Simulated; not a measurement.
# K on Pt (111), part 4 of 4

Aim: for Pt, find where and how strongly K adsorbs.

DFT PBE, scalar-relativistic, plane waves, PAW.

## (5) Start: K, hollow (nearest Pt)

Contents of input.yaml:

```yaml
crystal:
  lattice:
    - [5.6145890053, 0.0, 0.0]
    - [-2.8072945027, 4.8623767104, 0.0]
    - [0.0, 0.0, 25.8764390892]
  atoms:
    - { symbol: Pt, position: [0.3333333333, 0.1666666667, 0.3284841462] }
    - { symbol: Pt, position: [0.3333333333, 0.6666666667, 0.3284841462] }
    - { symbol: Pt, position: [0.8333333333, 0.1666666667, 0.3284841462] }
    - { symbol: Pt, position: [0.8333333333, 0.6666666667, 0.3284841462] }
    - { symbol: Pt, position: [0.6666666667, 0.3333333333, 0.4170645863] }
    - { symbol: Pt, position: [0.6666666667, 0.8333333333, 0.4170645863] }
    - { symbol: Pt, position: [0.1666666667, 0.3333333333, 0.4170645863] }
    - { symbol: Pt, position: [0.1666666667, 0.8333333333, 0.4170645863] }
    - { symbol: Pt, position: [0.0, 0.5, 0.5045507018] }
    - { symbol: Pt, position: [0.0, 0.0, 0.5045507018] }
    - { symbol: Pt, position: [0.5, 0.5, 0.5045507018] }
    - { symbol: Pt, position: [0.5, 0.0, 0.5045507018] }
    - { symbol: Pt, position: [0.3333333333, 0.6666666667, 0.5934219931] }
    - { symbol: Pt, position: [0.3333333333, 0.1666666667, 0.5934219931] }
    - { symbol: Pt, position: [0.8333333333, 0.6666666667, 0.5934219931] }
    - { symbol: Pt, position: [0.8333333333, 0.1666666667, 0.5934219931] }
    - { symbol: K, position: [0.1666666667, 0.3333333333, 0.7085846702] }
basis:
  ecutwfc: 420
kpoints:
  mp_grid: { grid: [6, 6, 1] }
hamiltonian:
  xc: pbe
scf:
  occupations: { method: gaussian, width: 0.1 }
output:
  forces: true
  eigenvalues: true
  write_density: true
  write_potential: true
  elf: true
  volumetric_format: npy
relax:
  adjacent_minimum: "off"
  f_tol: 0.03
  max_steps: 70
  constraints: [{ sites: [0, 1, 2, 3, 4, 5, 6, 7] }]
efield:
  axis: 3
  dipole_correction: true
```

Run with:

```
$ dft run input.yaml --threads 4 --pin off --max-ram 10240MiB --backend cpu --events-out ev --progress --plain --runs-dir out
```

Standard output:

```text
[... 83 lines left out ...]
SCF 4 converged in 9 iterations: F = -201902.695498 eV  dr2 = 7.91e-8
relax step   4: F+E_penalty+E_count = -201902.69549841 eV  Δ(F+E_penalty+E_count) = -9.993e-4 eV  max|allowed force component| = 1.157e-2 eV/Å  Δτ_max = 0.0114 Å  (9 SCF iters, accepted)
WARN: The output density's exchange-correlation potential varies sharply where the density is thin. Do not read a vacuum level from v_tot or v_xc, or from such a field of the output density. On a cell that repeats whose density bears no net charge and no dipole along the vacuum's axis use v_es (v_loc + v_h of the components); under efield.dipole_correction with no amplitude use v_es + v_field, which holds any external_charges[].barrier, or the levels of the report's work_function block, which leave it out; under a non-zero efield.amplitude the vacuum is tilted and has no level; on a cell that repeats and bears such a dipole with no correction it is tilted too, and efield.dipole_correction with no amplitude gives each side of its ramp a level where efield: is served; in a cell that repeats whose density bears a net charge (total_charge, or a fill off its count) it is curved and has none; of a slab under crystal.periodic whose density bears no net charge use v_es, which has a level on each side, short of where the two are joined; of another it falls or rises all the way out and has none; of a slab beside external_charges read slab_vacuum_level instead, which it has where they leave it neutral. The grid or the basis barely resolves most such structure, and the values can differ between equally converged runs; as a rule a tighter scf.convergence.dr2_threshold does not remove it. Where the density itself ripples (under the LDA too) a higher basis.ecutwfc lessens it. The files hold the spikes' plane waves up to the density's cutoff. Files: v_tot_of_output_density and the like, and their columns of v_z.tsv (output.write_potential); v_xc_of_output_density and the like, and their columns of v_comp_z.tsv (output.write_potential_components). Measured: with its Gaussian average of σ = 0.25 Å subtracted twice, the exchange-correlation potential is over 0.1 eV at 231 of the grid points where the equally averaged density (valence and model cores) is under 1e-3 e/Å³, and 0.292 eV at the most among them, at an averaged density of 5.9e-8 e/Å³. The input density's (outcome.potential() and, of a run that writes arrays, v_tot and v_xc) is over 0.1 eV, so measured, at 52 points of its own thin density, 0.132 eV at the most. See output.write_potential in the manual, Limitations
SCF converged after 9 iterations
Free energy (F): -201902.695498 eV
Harris-Foulkes:  -201902.695498 eV  (|F-HF|=9.28e-9)
Internal energy: -201902.551736 eV  (E = F + TS)
E sigma→0 (E₀):  -201902.623617 eV
Entropy (-TS):   -0.143762 eV (-8.457 meV/atom)
Fermi energy:    6.059959 eV
Dipole field:    D = 0.164181 V/Å  (p = 0.640962 e·Å, saw-weighted, corrected)
Work function:   Φ+ = 1.3858 eV   Φ− = 5.6349 eV
Levels:          The Fermi level and band energies are counted from a zero that moves with the ramp; work functions are not
Vacuum region:   at the solve's end the planar-averaged density reaches 2.01e-5 e/Å³ inside the ramp window [0.9299, 0.1072] (bound 1e-5 e/Å³)
--- Per-component energies (eV) ---
  E_band       = -7017.422436
  E_kinetic    = 10432.113813
  E_local      = -530585.147558  (includes V_loc(G=0)·N_el)
  E_nonlocal   = 3213.343662
  E_hartree    = 259747.451406
  E_xc         = -4310.345222
  E_vxc        = -4991.804389  (∫ρ·V_xc dr)
  E_paw        = -152045.249023  (= ΣΔE_a)
  E_vpaw       = -4644.158969  (= ΣTr[D̂ρ^β])
  E_aug_tail   = 0.003250  (compensation charges beyond the density's cutoff)
  E_efield     = 0.052617  (sawtooth field / dipole correction)
  E_vefield    = 63.318608  (∫n·V_field dr)
  E_ewald      = 211645.225318
  E_smearing   = -0.143762  (= −TS)
  E_closure    = -0.000000  (closes the sum)
  Σ components = -201902.695498   (vs F -201902.695498, Δ=0.00e0)
--- Forces (eV/Å), atoms counted from 1 ---
  atom   1  Pt    -0.00208393     0.00120316    -0.06402546
  atom   2  Pt     0.00000000    -0.00240631    -0.06402546
  atom   3  Pt     0.00208393     0.00120316    -0.06402546
  atom   4  Pt    -0.00000000     0.00000000    -0.03007590
  atom   5  Pt    -0.00000000     0.03773254     0.03714153
  atom   6  Pt     0.03267734    -0.01886627     0.03714153
  atom   7  Pt     0.00000000    -0.00000000     0.08025880
  atom   8  Pt    -0.03267734    -0.01886627     0.03714153
  atom   9  Pt    -0.00078436     0.00045285     0.01157155
  atom  10  Pt     0.00000000    -0.00090570     0.01157155
  atom  11  Pt     0.00078436     0.00045285     0.01157155
  atom  12  Pt     0.00000000    -0.00000000     0.00047062
  atom  13  Pt     0.00000000    -0.00469010     0.00329618
  atom  14  Pt    -0.00406174     0.00234505     0.00329618
  atom  15  Pt    -0.00000000    -0.00000000    -0.00592571
  atom  16  Pt     0.00406174     0.00234505     0.00329618
  atom  17  K      0.00000000     0.00000000    -0.00883758
  max |Σ_I F_I| component: 1.58e-4 eV/Å
--- Band table (eV; the first three rows and the last of 7) ---
  k-point 0: bands = ["-92.3134", "-92.2961", "-92.2961", "-92.2797", "-92.2763", "-92.2614", "-92.2596", "-92.2596", "-91.8883", "-91.8737", "-91.8737", "-91.8404", "-91.8225", "-91.8135", "-91.8135", "-91.7890", "-46.7130", "-46.7051", "-46.7051", "-46.6782", "-46.6782", "-46.6755", "-46.6520", "-46.5246", "-46.5246", "-46.5204", "-46.4665", "-46.4641", "-46.4641", "-46.4612", "-46.4576", "-46.4576", "-46.4389", "-46.4079", "-46.4036", "-46.4036", "-46.3758", "-46.3758", "-46.3428", "-46.3336", "-46.3336", "-46.3140", "-46.3140", "-46.2912", "-46.2912", "-46.2831", "-46.1187", "-46.1033", "-46.1033", "-46.0695", "-46.0695", "-46.0653", "-46.0140", "-46.0140", "-45.9904", "-45.9904", "-45.8962", "-45.8731", "-45.8731", "-45.8489", "-45.8232", "-45.8113", "-45.8113", "-45.7686", "-25.3527", "-8.8885", "-8.8554", "-8.8554", "-3.2241", "-1.9174", "-0.8141", "-0.7162", "-0.4737", "-0.4722", "-0.4722", "-0.3076", "-0.3067", "-0.3067", "0.1298", "0.1298", "0.1416", "0.3818", "0.4016", "0.4016", "0.4676", "0.4863", "0.4863", "1.2576", "1.2718", "1.2718", "2.2226", "2.2260", "2.2260", "2.3804", "2.3804", "2.3819", "2.4355", "2.5423", "2.5790", "2.5790", "2.6813", "2.6813", "2.8253", "2.8355", "2.8355", "3.0834", "3.0834", "3.1815", "3.1815", "3.2816", "3.4256", "3.4256", "3.4545", "3.9080", "3.9445", "3.9445", "3.9765", "3.9765", "4.0116", "4.5509", "4.5509", "4.8773", "4.8773", "5.0056", "5.0947", "5.0947", "5.1160", "5.2504", "5.2504", "5.2727", "5.5447", "5.5447", "5.7900", "5.7900", "5.7921", "5.9187", "5.9187", "5.9253", "6.0259", "6.0259", "6.1457", "6.1457", "6.1468", "6.1656", "6.3113", "6.3227", "6.3227", "6.5520", "6.5581", "6.5581", "6.6067", "6.6067", "6.6127", "6.6328", "6.9274", "6.9274", "6.9577", "7.8537", "8.3023", "8.3139", "8.3139", "8.7076", "8.7076", "8.7298", "8.9930", "9.0041", "9.0041", "9.4255", "10.5293", "10.5293", "10.6556", "11.1882", "11.1882", "11.3685", "11.6481", "11.7541", "11.7541", "11.8831", "11.8895"]
[... 3 lines left out ...]
--- Relaxed structure (4 steps of the walk, 4 accepted, 0 SCFs on fresh bases) ---
  F+E_penalty+E_count = -201902.69549841 eV   max|allowed force component| = 1.157e-2 eV/Å
  atoms:
    - { symbol: Pt, position: [0.3333333333333333, 0.16666666666666669, 0.3284841462] }
    - { symbol: Pt, position: [0.33333333333333326, 0.6666666666666665, 0.3284841462] }
    - { symbol: Pt, position: [0.8333333333333334, 0.16666666666666669, 0.3284841462] }
    - { symbol: Pt, position: [0.8333333333333333, 0.6666666666666667, 0.3284841462] }
    - { symbol: Pt, position: [0.6666666666666667, 0.33333333333333337, 0.4170645863] }
    - { symbol: Pt, position: [0.6666666666666667, 0.8333333333333333, 0.4170645863] }
    - { symbol: Pt, position: [0.16666666666666669, 0.3333333333333334, 0.4170645863] }
    - { symbol: Pt, position: [0.16666666666666669, 0.8333333333333334, 0.4170645863] }
    - { symbol: Pt, position: [-0.00045323444907385824, 0.5004532344490739, 0.5052054481431808] }
    - { symbol: Pt, position: [-0.0004532344490738688, -0.0009064688981477816, 0.5052054481431808] }
    - { symbol: Pt, position: [0.5009064688981477, 0.500453234449074, 0.5052054481431808] }
    - { symbol: Pt, position: [0.49999999999999994, -2.6044418985843495e-17, 0.5040905938412304] }
    - { symbol: Pt, position: [0.3348198117581088, 0.6696396235162176, 0.5938999404678483] }
    - { symbol: Pt, position: [0.3348198117581088, 0.16518018824189115, 0.5938999404678483] }
    - { symbol: Pt, position: [0.8333333333333333, 0.6666666666666667, 0.596500171084311] }
    - { symbol: Pt, position: [0.8303603764837824, 0.16518018824189115, 0.5938999404678483] }
    - { symbol: K, position: [0.16666666666666669, 0.3333333333333334, 0.6981797024502414] }
```

Wall time 1.8 min (4 threads of Intel Xeon Platinum 8259CL at 2.50GHz (Skylake/Cascade Lake), shared host); peak memory 2.8 GiB.

The relaxation lowered the energy by 0.103 eV over 4 steps; the largest move was 0.27 Å.

This gives work function 1.39 eV (top face), 5.63 eV (bottom face); dipole along +c 0.641 e·Å per cell.

Plane-averaged electrostatic potential energy of an electron across the slab, counted from the Fermi level:

(z (Å), V (eV)): (2.59, 5.64), (3.16, 5.64), (3.45, 5.64), (4.03, 5.63), (4.31, 5.63), (4.89, 5.63), (5.18, 5.63), (5.75, 5.61), (6.04, 5.57), (6.61, 5.29), (6.90, 4.84), (7.48, 1.41), (7.76, -5.10), (8.34, -22.11), (8.63, -22.63), (9.20, -6.77), (9.49, -0.50), (10.06, -6.25), (10.35, -15.82), (10.93, -22.80), (11.21, -16.44), (11.79, -0.83), (12.08, -0.88), (12.65, -16.60), (12.94, -22.83), (13.51, -15.59), (13.80, -6.03), (14.38, -0.24), (14.66, -6.12), (15.24, -22.37), (15.53, -22.39), (16.10, -5.85), (16.39, 0.85), (16.96, 3.14), (17.25, 2.20), (17.83, -1.38), (18.11, -2.16), (18.69, -0.74), (18.98, 0.29), (19.55, 0.92), (19.84, 1.04), (20.41, 1.20), (20.70, 1.25), (21.28, 1.31), (21.56, 1.33), (22.14, 1.36), (22.43, 1.37), (23.00, 1.38), (23.29, 1.38), (23.86, 1.38)

Density in a lattice plane of the grid's cell (edges 5.61 and 25.88 Å, at 0.333 of the third edge), which holds Pt and K.

Ten even steps from ' ' (0.00 e/Å³) to '@' (7.66 e/Å³):
```
            
            
            
            
            
  ++        
            
..  ....  ..
            
..  ....  ..
  ::    ::  
  @@....@@  
            
            
            
            
            
            
            
            
```
Columns run along the first of these edges and rows up along the second, over one cell in 6 and 20 even steps from the bottom left corner. Atoms in the plane (fractional): Pt at (0.67, 0.42), Pt at (0.17, 0.42), K at (0.17, 0.70).

ELF in the same plane.

Values, 12 rows by 6 columns:
```
0.01 0.01 0.01 0.01 0.01 0.01
0.09 0.10 0.09 0.07 0.05 0.07
0.09 0.38 0.09 0.01 0.05 0.01
0.14 0.78 0.15 0.12 0.13 0.13
0.31 0.24 0.32 0.32 0.24 0.33
0.36 0.24 0.35 0.36 0.24 0.35
0.35 0.67 0.36 0.36 0.67 0.36
0.34 0.25 0.35 0.34 0.25 0.35
0.06 0.04 0.06 0.06 0.04 0.06
0.00 0.00 0.00 0.00 0.00 0.00
0.00 0.00 0.00 0.00 0.00 0.00
0.00 0.00 0.00 0.00 0.00 0.00
```
Columns run along the first of these edges and rows up along the second, over one cell in 6 and 12 even steps from the bottom left corner. Atoms in the plane (fractional): Pt at (0.67, 0.42), Pt at (0.17, 0.42), K at (0.17, 0.70).

Both are smooth fields of the valence electrons: close to the nuclei they are not physical.

## (6) Adsorption of K: the sites compared

E_ads = E(slab + K) − E(slab) − E(free K), negative where bound. The free K was computed alone in a box, spin-polarised where it has unpaired electrons: -1536.914 eV. Places are fractions of a and b; there is one adsorbate per 27.3 Å². 

```csv
start,ends at,E_ads (eV),height (Å),shortest contact (Å),"Δφ, top (eV)",Δ dipole (e·Å)
"top (Pt) at (0.33, 0.67)","(0.33, 0.67), 1 bonded",-2.31,2.69,K–Pt 2.86,-4.23,+0.627
"hollow (nearest Pt) at (0.00, 0.00)","(0.00, 0.00), 3 bonded",-2.41,2.62,K–Pt 3.15,-4.35,+0.644
"bridge (Pt-Pt) at (0.08, 0.17)","(0.00, 0.99), 3 bonded",-2.41,2.62,K–Pt 3.13,-4.35,+0.645
"hollow (nearest Pt) at (0.17, 0.33)","(0.17, 0.33), 3 bonded",-2.40,2.63,K–Pt 3.15,-4.33,+0.642
```

## (7) Summary of results

This closing draws on all 4 parts.

| quantity | value |
| --- | --- |
| K: lowest end | E_ads -2.41 eV, from the hollow (nearest Pt) start, 3 bonded, 2.62 Å high |

**Reading.** The strongest binding of K is 2.41 eV, a strong chemical bond when counted from the free atom, not from the element's molecule or solid; the ends span 0.10 eV. It lowers the work function by 4.35 eV, as a dipole layer with its positive end outwards does. The slab runs have no spin polarisation, while the free adsorbate has its spin; a moment that survived on the surface would lower E_ads. A start on a symmetric site keeps its symmetry, so an end may be a saddle point and not a minimum. In some runs the vacuum holds more charge than the dipole correction wants, so vacuum levels can be off. Spin-orbit coupling is left out for Pt.
